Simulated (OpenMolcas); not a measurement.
# Ir⁺: CASSCF and CASPT2 terms and fine-structure levels, part 2 of 3

Which level of Ir⁺ lies lowest, and where do the others fall? The reference wave functions come first, then spin-orbit coupling, then second-order correlation under several settings.

OpenMolcas 26.06; ANO-RCC-VDZP, DKH2, active space 8 electrons in 6 orbitals (5d 6s), orbitals: highest spin of each parity.

## (8) CASPT2: IPEA 0.1, sigma1 regulariser 0.4 (closed shells correlated: 5s 5p)

a.inp

```
>>> COPY JOB001 $Project.JobIph
&CASPT2
Multistate=10 1 2 3 4 5 6 7 8 9 10
Frozen=14 16
IPEA=0.1
Sig1=0.4
MaxIter=60
WThr=0.0 0.3 0.05
PrWF=0.5
NoMix
>>> COPY JOB002 $Project.JobIph
&CASPT2
Multistate=26 1 2 3 4 5 6 7 8 9 10 11 12 13 14 15 16 17 18 19 20 21 22
23 24 25 26
Frozen=14 16
IPEA=0.1
Sig1=0.4
MaxIter=60
WThr=0.0 0.3 0.05
PrWF=0.5
NoMix
>>> COPY JOB003 $Project.JobIph
&CASPT2
Multistate=14 1 2 3 4 5 6 7 8 9 10 11 12 13 14
Frozen=14 16
IPEA=0.1
Sig1=0.4
MaxIter=60
WThr=0.0 0.3 0.05
PrWF=0.5
NoMix
```

The log of the run:

```text
Orbital specifications:
      -----------------------

      Symmetry species                           1   2
                                                ag  au
      Frozen orbitals                           14  16
      Inactive orbitals                          1   3
      Active orbitals                            6   0
      Secondary orbitals                         6  13
      Deleted orbitals                           0   0
      Number of basis functions                 27  32
Type of calculation                        MS-CASPT2
      Fock operator                              state-specific
      IPEA shift                                 0.10
      Real shift                                 0.00
      Imaginary shift                            0.00
      Sigma^1 regularizer                        0.40
      The input orbitals will be transformed to quasi-canonical
Reference energy:      -17810.3846957209
      E2 (Non-variational):      -0.3017646471
      Shift correction:          -0.0005613884
      E2 (Variational):          -0.3023260355
      Total energy:          -17810.6870217565
      Residual norm:              0.0000002256
      Reference weight:           0.92487
      Contributions to the CASPT2 correlation energy
      Active & Virtual Only:         -0.1449661636
      One Inactive Excited:          -0.1162196241
      Two Inactive Excited:          -0.0405788594
Reference energy:      -17810.3846957209
      E2 (Non-variational):      -0.3044883792
      Shift correction:          -0.0006554680
      E2 (Variational):          -0.3051438472
      Total energy:          -17810.6898395682
      Residual norm:              0.0000001694
      Reference weight:           0.92325
      Contributions to the CASPT2 correlation energy
      Active & Virtual Only:         -0.1467498426
      One Inactive Excited:          -0.1169994480
      Two Inactive Excited:          -0.0407390887
::    CASPT2 Root  1     Total energy: -17810.68702176
::    CASPT2 Root  2     Total energy: -17810.68983957
::    CASPT2 Root  3     Total energy: -17810.69053453
::    CASPT2 Root  4     Total energy: -17810.68928487
::    CASPT2 Root  5     Total energy: -17810.68961611
::    CASPT2 Root  6     Total energy: -17810.68739268
::    CASPT2 Root  7     Total energy: -17810.68947128
::    CASPT2 Root  8     Total energy: -17810.64226377
::    CASPT2 Root  9     Total energy: -17810.64226375
::    CASPT2 Root 10     Total energy: -17810.64226376
::    MS-CASPT2 Root  1     Total energy: -17810.69088026
::    MS-CASPT2 Root  2     Total energy: -17810.69024666
::    MS-CASPT2 Root  3     Total energy: -17810.68971375
::    MS-CASPT2 Root  4     Total energy: -17810.68930447
::    MS-CASPT2 Root  5     Total energy: -17810.68899529
::    MS-CASPT2 Root  6     Total energy: -17810.68760608
::    MS-CASPT2 Root  7     Total energy: -17810.68645699
::    MS-CASPT2 Root  8     Total energy: -17810.64226154
::    MS-CASPT2 Root  9     Total energy: -17810.64224666
::    MS-CASPT2 Root 10     Total energy: -17810.64224038
Orbital specifications:
      -----------------------

      Symmetry species                           1   2
                                                ag  au
      Frozen orbitals                           14  16
      Inactive orbitals                          1   3
      Active orbitals                            6   0
      Secondary orbitals                         6  13
      Deleted orbitals                           0   0
      Number of basis functions                 27  32
Type of calculation                        MS-CASPT2
      Fock operator                              state-specific
      IPEA shift                                 0.10
      Real shift                                 0.00
      Imaginary shift                            0.00
      Sigma^1 regularizer                        0.40
      The input orbitals will be transformed to quasi-canonical
Reference energy:      -17810.3496205753
      E2 (Non-variational):      -0.3187375601
      Shift correction:          -0.0014686533
      E2 (Variational):          -0.3202062134
      Total energy:          -17810.6698267888
      Residual norm:              0.0000002955
      Reference weight:           0.91789
      Contributions to the CASPT2 correlation energy
      Active & Virtual Only:         -0.1719545617
      One Inactive Excited:          -0.1104760592
      Two Inactive Excited:          -0.0363069391
Reference energy:      -17810.3496205753
      E2 (Non-variational):      -0.3183523837
      Shift correction:          -0.0014458126
      E2 (Variational):          -0.3197981963
      Total energy:          -17810.6694187716
      Residual norm:              0.0000002908
      Reference weight:           0.91812
      Contributions to the CASPT2 correlation energy
      Active & Virtual Only:         -0.1717073398
      One Inactive Excited:          -0.1103645963
      Two Inactive Excited:          -0.0362804476
::    CASPT2 Root  1     Total energy: -17810.66982679
::    CASPT2 Root  2     Total energy: -17810.66941877
::    CASPT2 Root  3     Total energy: -17810.67019542
::    CASPT2 Root  4     Total energy: -17810.66946867
::    CASPT2 Root  5     Total energy: -17810.67079800
::    CASPT2 Root  6     Total energy: -17810.66984861
::    CASPT2 Root  7     Total energy: -17810.67063926
::    CASPT2 Root  8     Total energy: -17810.66801380
::    CASPT2 Root  9     Total energy: -17810.66801326
::    CASPT2 Root 10     Total energy: -17810.66801418
::    CASPT2 Root 11     Total energy: -17810.63635033
::    CASPT2 Root 12     Total energy: -17810.63529634
::    CASPT2 Root 13     Total energy: -17810.63483853
::    CASPT2 Root 14     Total energy: -17810.63404123
::    CASPT2 Root 15     Total energy: -17810.63369169
::    CASPT2 Root 16     Total energy: -17810.63584820
::    CASPT2 Root 17     Total energy: -17810.63344094
::    CASPT2 Root 18     Total energy: -17810.62458378
::    CASPT2 Root 19     Total energy: -17810.62458368
::    CASPT2 Root 20     Total energy: -17810.62454981
::    CASPT2 Root 21     Total energy: -17810.62456042
::    CASPT2 Root 22     Total energy: -17810.62455535
::    CASPT2 Root 23     Total energy: -17810.62460407
::    CASPT2 Root 24     Total energy: -17810.62459047
::    CASPT2 Root 25     Total energy: -17810.62451863
::    CASPT2 Root 26     Total energy: -17810.62454788
::    MS-CASPT2 Root  1     Total energy: -17810.67188025
::    MS-CASPT2 Root  2     Total energy: -17810.67156159
::    MS-CASPT2 Root  3     Total energy: -17810.67135492
::    MS-CASPT2 Root  4     Total energy: -17810.67048756
Orbital specifications:
      -----------------------

      Symmetry species                           1   2
                                                ag  au
      Frozen orbitals                           14  16
      Inactive orbitals                          1   3
      Active orbitals                            6   0
      Secondary orbitals                         6  13
      Deleted orbitals                           0   0
      Number of basis functions                 27  32
Type of calculation                        MS-CASPT2
      Fock operator                              state-specific
      IPEA shift                                 0.10
      Real shift                                 0.00
      Imaginary shift                            0.00
      Sigma^1 regularizer                        0.40
      The input orbitals will be transformed to quasi-canonical
Reference energy:      -17810.3241560020
      E2 (Non-variational):      -0.3259085118
      Shift correction:          -0.0016147303
      E2 (Variational):          -0.3275232421
      Total energy:          -17810.6516792441
      Residual norm:              0.0000002245
      Reference weight:           0.91377
      Contributions to the CASPT2 correlation energy
      Active & Virtual Only:         -0.1736518936
      One Inactive Excited:          -0.1106144678
      Two Inactive Excited:          -0.0416421505
Reference energy:      -17810.3241560020
      E2 (Non-variational):      -0.3259088608
      Shift correction:          -0.0016157777
      E2 (Variational):          -0.3275246385
      Total energy:          -17810.6516806406
      Residual norm:              0.0000002246
      Reference weight:           0.91376
      Contributions to the CASPT2 correlation energy
      Active & Virtual Only:         -0.1736560357
      One Inactive Excited:          -0.1106128409
      Two Inactive Excited:          -0.0416399842
::    CASPT2 Root  1     Total energy: -17810.65167924
::    CASPT2 Root  2     Total energy: -17810.65168064
::    CASPT2 Root  3     Total energy: -17810.65167951
::    CASPT2 Root  4     Total energy: -17810.65168757
::    CASPT2 Root  5     Total energy: -17810.65168043
::    CASPT2 Root  6     Total energy: -17810.63174957
::    CASPT2 Root  7     Total energy: -17810.63106343
::    CASPT2 Root  8     Total energy: -17810.63240201
::    CASPT2 Root  9     Total energy: -17810.63239724
::    CASPT2 Root 10     Total energy: -17810.63136600
::    CASPT2 Root 11     Total energy: -17810.63103746
::    CASPT2 Root 12     Total energy: -17810.63181215
::    CASPT2 Root 13     Total energy: -17810.63105846
::    CASPT2 Root 14     Total energy: -17810.63128071
::    MS-CASPT2 Root  1     Total energy: -17810.65175914
::    MS-CASPT2 Root  2     Total energy: -17810.65172545
::    MS-CASPT2 Root  3     Total energy: -17810.65170620
::    MS-CASPT2 Root  4     Total energy: -17810.65170542
::    MS-CASPT2 Root  5     Total energy: -17810.65168887
::    MS-CASPT2 Root  6     Total energy: -17810.63350167
::    MS-CASPT2 Root  7     Total energy: -17810.63275139
::    MS-CASPT2 Root  8     Total energy: -17810.63210748
::    MS-CASPT2 Root  9     Total energy: -17810.63181777
::    MS-CASPT2 Root 10     Total energy: -17810.63160348
::    MS-CASPT2 Root 11     Total energy: -17810.63126307
::    MS-CASPT2 Root 12     Total energy: -17810.63069729
::    MS-CASPT2 Root 13     Total energy: -17810.63040397
::    MS-CASPT2 Root 14     Total energy: -17810.62984325
```

This run: 8 s of run time, 1 thread, shared host.

These are the single-state energies of the run (the lines without MS-).

Spin-free terms, from the roots grouped by L:

```csv
configuration,term,E (cm⁻¹),spread (cm-1)
5d⁷ 6s,⁵F,0.0,771
5d⁸,³F,4170,303
5d⁷ 6s,³P,4610,0
5d⁸,¹D,8200,2
5d⁷ 6s,⁵P,10260,0
5d⁷ 6s,³F,11900,639
5d⁷ 6s,¹G,12610,299
5d⁷ 6s,³G,14150,19
```

Fine-structure levels, from the RASSI matrix with the averaged CASPT2 term energies on its diagonal:

```csv
Configuration,Term,J,E (cm⁻¹),g,Leading %,Second
5d⁷ 6s,⁵F,5,0.0,1.383,91,9 ³G
5d⁷ 6s,⁵F,4,5070,1.314,80,10 ³F
5d⁷ 6s,³P,2,5250,1.380,64,24 ¹D
5d⁸,³F,4,6010,1.247,93,3 ⁵F
5d⁷ 6s,⁵F,3,10000,1.231,93,4 ³F
5d⁷ 6s,³P,1,12770,1.677,82,18 ⁵P
5d⁷ 6s,⁵F,2,13220,1.022,65,12 ¹D
5d⁷ 6s,³F,4,13560,1.219,65,15 ¹G
5d⁸,³F,3,13750,1.081,99,
5d⁷ 6s,⁵F,2,14230,1.054,34,27 ¹D
5d⁷ 6s,⁵F,1,15690,-0.002,100,
5d⁷ 6s,⁵P,3,16120,1.668,100,
```

(Continued in part 3 of 3.)

Run times: 4 timed runs behind this took 5.6 to 23 s of wall time each, on one thread (processor not recorded). Launch command: `OMP_NUM_THREADS=1 MOLCAS_MEM=2252 MOLCAS_PROJECT=a pymolcas a.inp > a.log`.
